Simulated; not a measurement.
# ScPd: structure and electronic properties, part 2 of 2

This session takes ScPd and sets out to relax cell and atoms, compute bands, density of states and charges and measure the bulk modulus from energies at several volumes.

DFT r2SCAN, scalar-relativistic, plane waves, PAW.

## Step 4: Electronic structure at the relaxed geometry

File input.yaml:

```yaml
crystal:
  lattice:
    - [3.2955075353, 0.0, 0.0]
    - [0.0, 3.2955075353, 0.0]
    - [0.0, 0.0, 3.2955075353]
  atoms:
    - { symbol: Sc, position: [0.5, 0.5, 0.5] }
    - { symbol: Pd, position: [0.0, 0.0, 0.0] }
basis:
  ecutwfc: 500
kpoints:
  mp_grid: { grid: [12, 12, 12] }
  band_path:
    path:
      - [[0.0, 0.0, 0.0], [0.0, 0.5, 0.0], [0.5, 0.5, 0.0], [0.0, 0.0, 0.0], [0.5, 0.5, 0.5], [0.0, 0.5, 0.0]]
      - [[0.5, 0.5, 0.5], [0.5, 0.5, 0.0]]
    npoints: 14
hamiltonian:
  xc: r2scan
scf:
  occupations: { method: gaussian, width: 0.1 }
  n_extra_bands: 6
output:
  forces: true
  stress: true
  eigenvalues: true
  populations: true
  dos: { projected: true, de: 0.02, nscf_kmesh: { grid: [18, 18, 18] } }
  bader: true
  write_density: true
  write_potential: true
  elf: true
  volumetric_format: npy
```

Command:

```
$ dft run input.yaml --threads 1 --pin off --max-ram 2560MiB --backend cpu --events-out ev --progress --plain --runs-dir out
```

What it wrote:

```text
Warning: RAYON_NUM_THREADS=1 ignored (pool sized by the plan → 1); use --threads N
scf.n_extra_bands = 6 over 15 filled bands (N_el = 29.0): the run solves 21 bands
Engine: dft, aarch64-unknown-linux-gnu
Pseudopotentials: kind: paw
Pseudopotential: Sc, paw, valence charge 11, recommended cutoff 500 eV (meta_gga), Sc.paw
Pseudopotential: Pd, paw, valence charge 18, recommended cutoff 500 eV (meta_gga), Pd.paw
Functional definition: r2SCAN
  parameter k0 = 0.174
  parameter k1 = 0.065
  parameter a1 = 4.9479
  exchange = r2scan_x(k0 = k0, k1 = k1, a1 = a1)
  correlation = r2scan_c
Crystal: 2 atoms, lattice volume = 35.790 Å³
Basis set: ecut = 500 eV, 925 PW (Γ), exchange–correlation on 100×100×100 points (64 copies of the dense FFT grid, shifted against one another)
Bands: 21, of which v1, the nominal top of the filled ones, is band 15 counted from 1 (14 counted from 0)
Symmetry: 48 space group operations
Space group: Pm-3m (ITA 221), of the structure as read, at distance tolerance 3.3e-5 Å
k-points: 84 of 1728
Non-local potential: Sc, projectors of the file, l = 0: 3, l = 1: 2, l = 2: 3, l = 3: 1
Non-local potential: Pd, projectors of the file, l = 0: 2, l = 1: 2, l = 2: 2, l = 3: 1
PAW form: soft (Blöchl's): semilocal exchange-correlation on the pseudo side does not see the compensation charge
PAW frozen core: Sc, regenerated for the run's functional (the file was generated under x = pbe(κ = 0.804, μ = 0.2195149727645171), c = pbe(β = 0.06672455060314922))
PAW frozen core: Pd, regenerated for the run's functional (the file was generated under x = pbe(κ = 0.804, μ = 0.2195149727645171), c = pbe(β = 0.06672455060314922))
PAW one-centre angular grid: Sc, 590 points (default); XC on 160 Gauss nodes
PAW one-centre angular grid: Pd, 590 points (default); XC on 160 Gauss nodes
Initial density: superposition of atomic densities (neutral atoms: chi_scale 0, normalization atom), corrected by the library's trained network
Initial wavefunctions: pseudopotential atomic-orbital guess
Functional: x = r2scan, c = r2scan; τ floored in thin density (d = 2e-4 eV/Å³)
SCF iter   1: F=—  HF=-9128.162143 eV  |F-HF|=—  |Δ(HF+E_count)|=         —  Δρ=1.83e-2  dr2=1.92e-1  dr2_τ=2.25e-2  ethr=1.77e-3  ⟨swp⟩=5.0  Hψ=7421  notcnv=0  defer=5
preconditioner: auto → none  [metal: Δε(μ)=0.063 eV  Ē_g=7.262 eV  σ=0.100 eV  W_gap=0.34  n_scr=6 (ndim 8)  ℏωp=22.4 eV  f_vac=0.000  D(μ)=1.27/eV (n_scr^D=6)  sad-step TF]
SCF iter   2: F=—  HF=-9128.179026 eV  |F-HF|=—  |Δ(HF+E_count)|=   1.69e-2  Δρ=7.85e-3  dr2=1.80e-2  dr2_τ=3.43e-3  ethr=6.63e-4  ⟨swp⟩=2.0  Hψ=2864  notcnv=0  defer=103
SCF iter   3: F=—  HF=-9128.176409 eV  |F-HF|=—  |Δ(HF+E_count)|=   2.62e-3  Δρ=2.47e-3  dr2=2.05e-3  dr2_τ=3.78e-4  ethr=6.21e-5  ⟨swp⟩=2.0  Hψ=3131  notcnv=0  defer=103
SCF iter   4: F=—  HF=-9128.176664 eV  |F-HF|=—  |Δ(HF+E_count)|=   2.55e-4  Δρ=1.70e-3  dr2=9.35e-4  dr2_τ=8.69e-5  ethr=7.08e-6  ⟨swp⟩=2.0  Hψ=2212  notcnv=0  defer=103
SCF iter   5: F=—  HF=-9128.176694 eV  |F-HF|=—  |Δ(HF+E_count)|=   3.00e-5  Δρ=4.49e-4  dr2=4.20e-5  dr2_τ=1.84e-6  ethr=3.22e-6  ⟨swp⟩=2.1  Hψ=2205  notcnv=0  defer=103
SCF iter   6: F=—  HF=-9128.176717 eV  |F-HF|=—  |Δ(HF+E_count)|=   2.37e-5  Δρ=7.35e-5  dr2=1.66e-6  dr2_τ=9.65e-8  ethr=1.45e-7  ⟨swp⟩=2.2  Hψ=2727  notcnv=0  defer=103
SCF iter   7: F=-9128.176718 eV  HF=-9128.176718 eV  |F-HF|=7.97e-9  |Δ(HF+E_count)|=   7.23e-7  Δρ=5.31e-6  dr2=1.06e-8  dr2_τ=1.66e-9  ethr=3.45e-10  ⟨swp⟩=9.9  Hψ=10939  notcnv=0
SCF 1 converged in 7 iterations: F = -9128.176718 eV  dr2 = 1.06e-8
NSCF: frozen V_eff on 86 k-points
NSCF: frozen V_eff on 220 k-points
SCF converged after 7 iterations
Free energy (F): -9128.176718 eV
Harris-Foulkes:  -9128.176718 eV  (|F-HF|=7.97e-9)
Internal energy: -9128.170302 eV  (E = F + TS)
E sigma→0 (E₀):  -9128.173510 eV
Entropy (-TS):   -0.006416 eV (-3.208 meV/atom)
Fermi energy:    15.286439 eV
--- Per-component energies (eV) ---
  E_band       = -371.474080
  E_kinetic    = 777.643960
  E_local      = -2876.272037  (includes V_loc(G=0)·N_el)
  E_nonlocal   = 295.674271
  E_hartree    = 1124.989859
  E_xc         = -262.220821
  E_vxc        = -377.753287  (∫ρ·V_xc dr)
  E_paw        = -4735.049635  (= ΣΔE_a)
  E_vpaw       = -468.064270  (= ΣTr[D̂ρ^β])
  E_aug_tail   = 0.000120  (compensation charges beyond the density's cutoff)
  E_vtau       = 27.320412  (kinetic-family band-sum trace: ∫τ·v_τ [+ j·A + Jᵃ·Aᵃ] dr)
  E_ewald      = -3452.245440
  E_core_change = -0.690578  (= ΣΔE_core)
  E_smearing   = -0.006416  (= −TS)
  E_closure    = -0.000000  (closes the sum)
  Σ components = -9128.176718   (vs F -9128.176718, Δ=0.00e0)
--- Forces (eV/Å), atoms counted from 1 ---
  atom   1  Sc     0.00000000    -0.00000000     0.00000000
  atom   2  Pd     0.00000000     0.00000000     0.00000000
  max |Σ_I F_I| component: 6.52e-29 eV/Å
--- Stress (GPa, compression-positive) ---
       -0.031332       0.000000       0.000000
        0.000000      -0.031332       0.000000
        0.000000       0.000000      -0.031332
  P = ⅓ Tr σ = -0.0313 GPa (-0.313 kbar)
--- Band table (eV; the first three rows and the last of 84) ---
  k-point 0: bands = ["-72.0641", "-36.9337", "-36.9337", "-36.9337", "-36.8331", "-14.3640", "-14.3640", "-14.3640", "8.2058", "10.4040", "10.4040", "12.2804", "12.2804", "12.2804", "16.6096", "16.6096", "18.6632", "18.6632", "18.6632", "23.1754", "23.1754"]
  k-point 1: bands = ["-72.0640", "-36.9469", "-36.9335", "-36.9335", "-36.8207", "-14.3783", "-14.3631", "-14.3631", "8.3295", "10.4440", "10.4708", "12.2575", "12.2575", "12.2973", "16.5419", "16.6237", "18.4577", "18.4577", "18.6319", "22.6538", "23.5284"]
  k-point 2: bands = ["-72.0637", "-36.9742", "-36.9330", "-36.9330", "-36.7955", "-14.4173", "-14.3609", "-14.3609", "8.6882", "10.5576", "10.6612", "12.1960", "12.1960", "12.3440", "16.3524", "16.6201", "17.9933", "17.9933", "18.5457", "21.5145", "24.4342"]
  k-point 83: bands = ["-72.0595", "-36.9595", "-36.9595", "-36.9595", "-36.7799", "-14.5237", "-14.5237", "-14.5237", "11.0823", "11.0823", "11.0823", "13.2392", "13.2392", "14.1286", "14.1286", "14.1286", "19.1148", "19.1148", "21.2048", "23.5067", "23.5067"]
--- Löwdin populations: 2 sites ---
  site symbol       q [e]
     0     Sc     11.1291
     1     Pd     17.3091
  spilling = 0.019372 (of n_electrons = 29.000000)
--- Bader charges: 2 sites ---
  site symbol  charge [e]  shift [e]
     0     Sc      1.5989     0.0003
     1     Pd     -1.5989     0.0003
  estimated error of the sums over rays = 2.2e-4 e
```

Wall time 35 s (1 thread of Arm Neoverse V1, shared host); peak memory 0.42 GiB.

Site by site:

```
atom  Löwdin electrons  Bader charge (e)  Bader volume (Å³)
 Sc1             11.13             +1.60               10.9
 Pd2             17.31             -1.60               24.9
```

The Löwdin counts miss 0.56 of the 29 electrons, which the atomic orbitals do not span, so they are no charges.

From bands.tsv, the levels nearest the Fermi level at the path's corners, in eV from the Fermi level:

```tsv
point	band 11	band 12	band 13	band 14	band 15	band 16	band 17	band 18
Γ	-4.88	-3.01	-3.01	-3.01	1.32	1.32	3.38	3.38
X	-3.33	-3.33	-3.09	-2.74	-0.79	0.19	1.44	1.44
M	-3.80	-3.80	-2.09	-0.56	0.55	0.55	1.80	3.20
Γ	-4.88	-3.01	-3.01	-3.01	1.32	1.32	3.38	3.38
R	-4.20	-2.05	-2.05	-1.16	-1.16	-1.16	3.83	3.83
X	-3.33	-3.33	-3.09	-2.74	-0.79	0.19	1.44	1.44
R	-4.20	-2.05	-2.05	-1.16	-1.16	-1.16	3.83	3.83
M	-3.80	-3.80	-2.09	-0.56	0.55	0.55	1.80	3.20
```

States per cell in windows of 1 eV, from dos.tsv and pdos.tsv (zero at the Fermi level):

```csv
from,to,total,Sc 4s,Sc 3d,Pd 4d
-7,-6,0.14,0.13,0.00,0.00
-6,-5,0.42,0.27,0.02,0.08
-5,-4,3.92,0.25,0.45,3.11
-4,-3,5.33,0.10,0.41,4.74
-3,-2,1.44,0.20,0.18,0.99
-2,-1,0.69,0.11,0.29,0.18
-1,0,1.07,0.07,0.56,0.19
0,1,2.05,0.06,1.47,0.22
1,2,2.67,0.04,2.25,0.18
2,3,2.37,0.07,2.08,0.13
3,4,1.68,0.07,1.39,0.10
4,5,1.12,0.18,0.49,0.02
5,6,0.65,0.05,0.13,0.01
```

Below -7 eV lie 16 or so more states.

Density in a lattice plane of the grid's cell (edges 3.30 and 3.30 Å, at 0.000 of the third edge), which holds Pd.

Ten even steps from '0' (0.10 e/Å³) to '9' (13.86 e/Å³):
```
998642100000000000124689
876531000000000000013567
554321000000000000012345
322110000000000000001122
110000000000000000000001
000000000000000000000000
000000000000000000000000
000000000000000000000000
000000000000000000000000
000000000000000000000000
000000000000000000000000
000000000000000000000000
000000000000000000000000
000000000000000000000000
110000000000000000000001
322110000000000000001122
554321000000000000012345
876531000000000000013567
998642100000000000124689
998742100000000000124789
```
Columns run along the first of these edges and rows up along the second, over one cell in 24 and 20 even steps from the bottom left corner. Atoms in the plane (fractional): Pd at (0.00, 0.00).

ELF in the same plane.

Values, 12 rows by 12 columns:
```
0.37 0.46 0.52 0.39 0.25 0.28 0.33 0.28 0.25 0.39 0.52 0.46
0.53 0.52 0.46 0.31 0.26 0.33 0.37 0.33 0.26 0.31 0.46 0.52
0.42 0.39 0.31 0.27 0.31 0.36 0.37 0.36 0.31 0.27 0.31 0.39
0.25 0.25 0.26 0.31 0.35 0.32 0.30 0.32 0.35 0.31 0.26 0.25
0.26 0.28 0.33 0.36 0.32 0.23 0.19 0.23 0.32 0.36 0.33 0.28
0.32 0.33 0.37 0.37 0.30 0.19 0.15 0.19 0.30 0.37 0.37 0.33
0.26 0.28 0.33 0.36 0.32 0.23 0.19 0.23 0.32 0.36 0.33 0.28
0.25 0.25 0.26 0.31 0.35 0.32 0.30 0.32 0.35 0.31 0.26 0.25
0.42 0.39 0.31 0.27 0.31 0.36 0.37 0.36 0.31 0.27 0.31 0.39
0.53 0.52 0.46 0.31 0.26 0.33 0.37 0.33 0.26 0.31 0.46 0.52
0.37 0.46 0.52 0.39 0.25 0.28 0.33 0.28 0.25 0.39 0.52 0.46
0.23 0.37 0.53 0.42 0.25 0.26 0.32 0.26 0.25 0.42 0.53 0.37
```
Columns run along the first of these edges and rows up along the second, over one cell in 12 and 12 even steps from the bottom left corner. Atoms in the plane (fractional): Pd at (0.00, 0.00).

Both are smooth fields of the valence electrons: close to the nuclei they are not physical.

## Step 5: Point at V/V0 = 0.97

File input.yaml:

```yaml
crystal:
  lattice:
    - [3.2622173044, 0.0, 0.0]
    - [0.0, 3.2622173044, 0.0]
    - [0.0, 0.0, 3.2622173044]
  atoms:
    - { symbol: Sc, position: [0.5, 0.5, 0.5] }
    - { symbol: Pd, position: [0.0, 0.0, 0.0] }
basis:
  ecutwfc: 500
kpoints:
  mp_grid: { grid: [12, 12, 12] }
hamiltonian:
  xc: r2scan
scf:
  occupations: { method: gaussian, width: 0.1 }
output:
  forces: true
  stress: true
  eigenvalues: true
```

Command:

```
$ dft run input.yaml --threads 1 --pin off --max-ram 2560MiB --backend cpu --events-out ev --progress --plain --runs-dir out
```

What it wrote (excerpt; [...] marks lines left out):

```text
Warning: RAYON_NUM_THREADS=1 ignored (pool sized by the plan → 1); use --threads N
[...]
[... 4 set-up lines as earlier in the session ...]
[...]
Crystal: 2 atoms, lattice volume = 34.717 Å³
Basis set: ecut = 500 eV, 895 PW (Γ), exchange–correlation on 96×96×96 points (64 copies of the dense FFT grid, shifted against one another)
Bands: 19, of which v1, the nominal top of the filled ones, is band 15 counted from 1 (14 counted from 0)
[... 2 set-up lines as earlier in the session ...]
k-points: 84 of 1728
[...]
SCF iter   1: F=—  HF=-9128.145788 eV  |F-HF|=—  |Δ(HF+E_count)|=         —  Δρ=1.81e-2  dr2=1.80e-1  dr2_τ=2.40e-2  ethr=1.77e-3  ⟨swp⟩=4.9  Hψ=6483  notcnv=0
[...]
SCF iter   7: F=-9128.164096 eV  HF=-9128.164096 eV  |F-HF|=5.08e-9  |Δ(HF+E_count)|=   3.97e-7  Δρ=5.37e-6  dr2=1.04e-8  dr2_τ=1.45e-9  ethr=3.45e-10  ⟨swp⟩=4.7  Hψ=6336  notcnv=0
[...]
SCF converged after 7 iterations
Free energy (F): -9128.164096 eV
[...]
E sigma→0 (E₀):  -9128.160957 eV
Entropy (-TS):   -0.006277 eV (-3.139 meV/atom)
Fermi energy:    15.875310 eV
[...]
--- Forces (eV/Å), atoms counted from 1 ---
  atom   1  Sc     0.00000000     0.00000000     0.00000000
  atom   2  Pd    -0.00000000    -0.00000000     0.00000000
[...]
--- Stress (GPa, compression-positive) ---
        3.909804       0.000000       0.000000
        0.000000       3.909804       0.000000
        0.000000       0.000000       3.909804
  P = ⅓ Tr σ = 3.9098 GPa (39.098 kbar)
--- Band table (eV; the first three rows and the last of 84) ---
  k-point 0: bands = ["-71.5732", "-36.4433", "-36.4433", "-36.4433", "-36.1683", "-13.6988", "-13.6988", "-13.6988", "8.6569", "10.7957", "10.7957", "12.7702", "12.7702", "12.7702", "17.2297", "17.2297", "19.3665", "19.3665", "19.3665"]
[...]
```

Run time: 7.3 s. Hardware: 1 thread of Arm Neoverse V1, shared host; peak memory 0.4 GiB.

## Step 6: Volume × 1.03

Changes to input.yaml since step 5:

```diff
@@ -2,5 +2,5 @@
   lattice:
-    - [3.2622173044, 0.0, 0.0]
-    - [0.0, 3.2622173044, 0.0]
-    - [0.0, 0.0, 3.2622173044]
+    - [3.3281384449, 0.0, 0.0]
+    - [0.0, 3.3281384449, 0.0]
+    - [0.0, 0.0, 3.3281384449]
   atoms:
```

Command:

```
$ dft run input.yaml --threads 1 --pin off --max-ram 2560MiB --backend cpu --events-out ev --progress --plain --runs-dir out
```

What it wrote (excerpt; [...] marks lines left out):

```text
Warning: RAYON_NUM_THREADS=1 ignored (pool sized by the plan → 1); use --threads N
[...]
[... 4 set-up lines as earlier in the session ...]
[...]
Crystal: 2 atoms, lattice volume = 36.864 Å³
Basis set: ecut = 500 eV, 925 PW (Γ), exchange–correlation on 100×100×100 points (64 copies of the dense FFT grid, shifted against one another)
Bands: 19, of which v1, the nominal top of the filled ones, is band 15 counted from 1 (14 counted from 0)
[... 2 set-up lines as earlier in the session ...]
k-points: 84 of 1728
[...]
SCF iter   1: F=—  HF=-9128.153789 eV  |F-HF|=—  |Δ(HF+E_count)|=         —  Δρ=1.84e-2  dr2=2.05e-1  dr2_τ=2.13e-2  ethr=1.77e-3  ⟨swp⟩=4.8  Hψ=6494  notcnv=0
[...]
SCF iter   7: F=-9128.164996 eV  HF=-9128.164996 eV  |F-HF|=1.13e-8  |Δ(HF+E_count)|=   7.75e-7  Δρ=5.30e-6  dr2=9.68e-9  dr2_τ=1.22e-9  ethr=3.45e-10  ⟨swp⟩=4.4  Hψ=6602  notcnv=0
[...]
SCF converged after 7 iterations
Free energy (F): -9128.164996 eV
[...]
E sigma→0 (E₀):  -9128.161680 eV
Entropy (-TS):   -0.006632 eV (-3.316 meV/atom)
Fermi energy:    14.732418 eV
[...]
--- Forces (eV/Å), atoms counted from 1 ---
  atom   1  Sc     0.00000000    -0.00000000    -0.00000000
  atom   2  Pd    -0.00000000    -0.00000000     0.00000000
[...]
--- Stress (GPa, compression-positive) ---
       -3.381268       0.000000       0.000000
        0.000000      -3.381268       0.000000
        0.000000       0.000000      -3.381268
  P = ⅓ Tr σ = -3.3813 GPa (-33.813 kbar)
--- Band table (eV; the first three rows and the last of 84) ---
  k-point 0: bands = ["-72.5262", "-37.4630", "-37.3956", "-37.3956", "-37.3956", "-14.9939", "-14.9939", "-14.9939", "7.7847", "10.0334", "10.0334", "11.8187", "11.8187", "11.8187", "16.0235", "16.0235", "17.9985", "17.9985", "17.9985"]
[...]
```

Wall time 10 s (1 thread of Arm Neoverse V1, shared host); peak memory 0.41 GiB.

## Step 7: The cell scaled to 0.94 of its volume

Changes to input.yaml since step 6:

```diff
@@ -2,5 +2,5 @@
   lattice:
-    - [3.3281384449, 0.0, 0.0]
-    - [0.0, 3.3281384449, 0.0]
-    - [0.0, 0.0, 3.3281384449]
+    - [3.2282334027, 0.0, 0.0]
+    - [0.0, 3.2282334027, 0.0]
+    - [0.0, 0.0, 3.2282334027]
   atoms:
```

Command:

```
$ dft run input.yaml --threads 1 --pin off --max-ram 2560MiB --backend cpu --events-out ev --progress --plain --runs-dir out
```

What it wrote (excerpt; [...] marks lines left out):

```text
Warning: RAYON_NUM_THREADS=1 ignored (pool sized by the plan → 1); use --threads N
[...]
[... 4 set-up lines as earlier in the session ...]
[...]
Crystal: 2 atoms, lattice volume = 33.643 Å³
Basis set: ecut = 500 eV, 847 PW (Γ), exchange–correlation on 96×96×96 points (64 copies of the dense FFT grid, shifted against one another)
Bands: 19, of which v1, the nominal top of the filled ones, is band 15 counted from 1 (14 counted from 0)
[... 1 set-up line as earlier in the session ...]
Space group: Pm-3m (ITA 221), of the structure as read, at distance tolerance 3.2e-5 Å
k-points: 84 of 1728
[...]
SCF iter   1: F=—  HF=-9128.100494 eV  |F-HF|=—  |Δ(HF+E_count)|=         —  Δρ=1.79e-2  dr2=1.69e-1  dr2_τ=2.58e-2  ethr=1.77e-3  ⟨swp⟩=5.0  Hψ=6477  notcnv=0
[...]
SCF iter   7: F=-9128.122759 eV  HF=-9128.122759 eV  |F-HF|=7.45e-9  |Δ(HF+E_count)|=   1.72e-7  Δρ=4.61e-6  dr2=4.15e-9  dr2_τ=8.34e-10  ethr=3.45e-10  ⟨swp⟩=4.7  Hψ=6195  notcnv=0
[...]
SCF converged after 7 iterations
Free energy (F): -9128.122759 eV
[...]
E sigma→0 (E₀):  -9128.119635 eV
Entropy (-TS):   -0.006247 eV (-3.124 meV/atom)
Fermi energy:    16.502309 eV
[...]
--- Forces (eV/Å), atoms counted from 1 ---
  atom   1  Sc     0.00000000     0.00000000    -0.00000000
  atom   2  Pd    -0.00000000     0.00000000     0.00000000
[...]
--- Stress (GPa, compression-positive) ---
        8.544056      -0.000000       0.000000
       -0.000000       8.544056       0.000000
        0.000000       0.000000       8.544056
  P = ⅓ Tr σ = 8.5441 GPa (85.441 kbar)
--- Band table (eV; the first three rows and the last of 84) ---
  k-point 0: bands = ["-71.0510", "-35.9218", "-35.9218", "-35.9218", "-35.4658", "-12.9953", "-12.9953", "-12.9953", "9.1413", "11.2102", "11.2102", "13.2906", "13.2906", "13.2906", "17.8867", "17.8867", "20.1121", "20.1121", "20.1121"]
[...]
```

Run time: 7.1 s. Hardware: 1 thread of Arm Neoverse V1, shared host; peak memory 0.4 GiB.

## Step 8: The cell scaled to 1.06 of its volume

Changes to input.yaml since step 7:

```diff
@@ -2,5 +2,5 @@
   lattice:
-    - [3.2282334027, 0.0, 0.0]
-    - [0.0, 3.2282334027, 0.0]
-    - [0.0, 0.0, 3.2282334027]
+    - [3.3601417394, 0.0, 0.0]
+    - [0.0, 3.3601417394, 0.0]
+    - [0.0, 0.0, 3.3601417394]
   atoms:
```

Command:

```
$ dft run input.yaml --threads 1 --pin off --max-ram 2560MiB --backend cpu --events-out ev --progress --plain --runs-dir out
```

What it wrote (excerpt; [...] marks lines left out):

```text
Warning: RAYON_NUM_THREADS=1 ignored (pool sized by the plan → 1); use --threads N
[...]
[... 4 set-up lines as earlier in the session ...]
[...]
Crystal: 2 atoms, lattice volume = 37.938 Å³
Basis set: ecut = 500 eV, 949 PW (Γ), exchange–correlation on 100×100×100 points (64 copies of the dense FFT grid, shifted against one another)
Bands: 19, of which v1, the nominal top of the filled ones, is band 15 counted from 1 (14 counted from 0)
[... 1 set-up line as earlier in the session ...]
Space group: Pm-3m (ITA 221), of the structure as read, at distance tolerance 3.4e-5 Å
k-points: 84 of 1728
[...]
SCF iter   1: F=—  HF=-9128.124467 eV  |F-HF|=—  |Δ(HF+E_count)|=         —  Δρ=1.86e-2  dr2=2.18e-1  dr2_τ=2.03e-2  ethr=1.77e-3  ⟨swp⟩=4.8  Hψ=6483  notcnv=0
[...]
SCF iter   7: F=-9128.132518 eV  HF=-9128.132518 eV  |F-HF|=1.39e-8  |Δ(HF+E_count)|=   9.72e-7  Δρ=6.28e-6  dr2=1.24e-8  dr2_τ=1.79e-9  ethr=3.45e-10  ⟨swp⟩=4.3  Hψ=6744  notcnv=0
[...]
SCF converged after 7 iterations
Free energy (F): -9128.132518 eV
[...]
E sigma→0 (E₀):  -9128.129064 eV
Entropy (-TS):   -0.006908 eV (-3.454 meV/atom)
Fermi energy:    14.210303 eV
[...]
--- Forces (eV/Å), atoms counted from 1 ---
  atom   1  Sc     0.00000000    -0.00000000     0.00000000
  atom   2  Pd    -0.00000000     0.00000000    -0.00000000
[...]
--- Stress (GPa, compression-positive) ---
       -6.227187       0.000000       0.000000
        0.000000      -6.227187       0.000000
        0.000000       0.000000      -6.227187
  P = ⅓ Tr σ = -6.2272 GPa (-62.272 kbar)
--- Band table (eV; the first three rows and the last of 84) ---
  k-point 0: bands = ["-72.9619", "-38.0607", "-37.8313", "-37.8313", "-37.8313", "-15.5912", "-15.5912", "-15.5912", "7.3908", "9.6819", "9.6819", "11.3828", "11.3828", "11.3828", "15.4686", "15.4686", "17.3692", "17.3692", "17.3692"]
[...]
```

Run time: 11 s. Hardware: 1 thread of Arm Neoverse V1, shared host; peak memory 0.41 GiB.

## Step 9: Fit of the equation of state

```
volume (Å³/atom)  energy above the lowest point (meV/atom)  pressure (GPa)  gap on the mesh (eV)
          16.822                                      26.9            8.54                  0.00
          17.358                                       6.3            3.91                  0.00
          17.895                                       0.0           -0.03                  0.00
          18.432                                       5.9           -3.38                  0.00
          18.969                                      22.2           -6.23                  0.00
```

## Step 10: Results

This closing draws on all 2 parts. Changes of volume or cell count from the first structure of part 1.

| quantity | value |
| --- | --- |
| relaxed cell | a = 3.296 Å, b = 3.296 Å, c = 3.296 Å, α = 90.00°, β = 90.00°, γ = 90.00° |
| space group (0.01 Å) | Pm-3m (No. 221) |
| volume | 17.90 Å³/atom |
| gap | none (metal) |
| states at the Fermi level | 1.25 per eV per cell |
| Bader charges | Sc +1.60, Pd -1.60 e |
| equilibrium volume of the fit | 17.89 Å³/atom |
| bulk modulus | 121 GPa |
| its pressure derivative | 4.4 |

**Reading.** The relaxed volume is 1.1 % larger than at the start. It comes out metallic. Of the projected weight within 0.25 eV of the Fermi level, the largest part is Sc 3d (73 %). Charge transfer between the atoms is strong (Bader charges up to 1.6 e). The fit puts the minimum at 17.89 Å³/atom with B = 121 GPa and B' = 4.4.
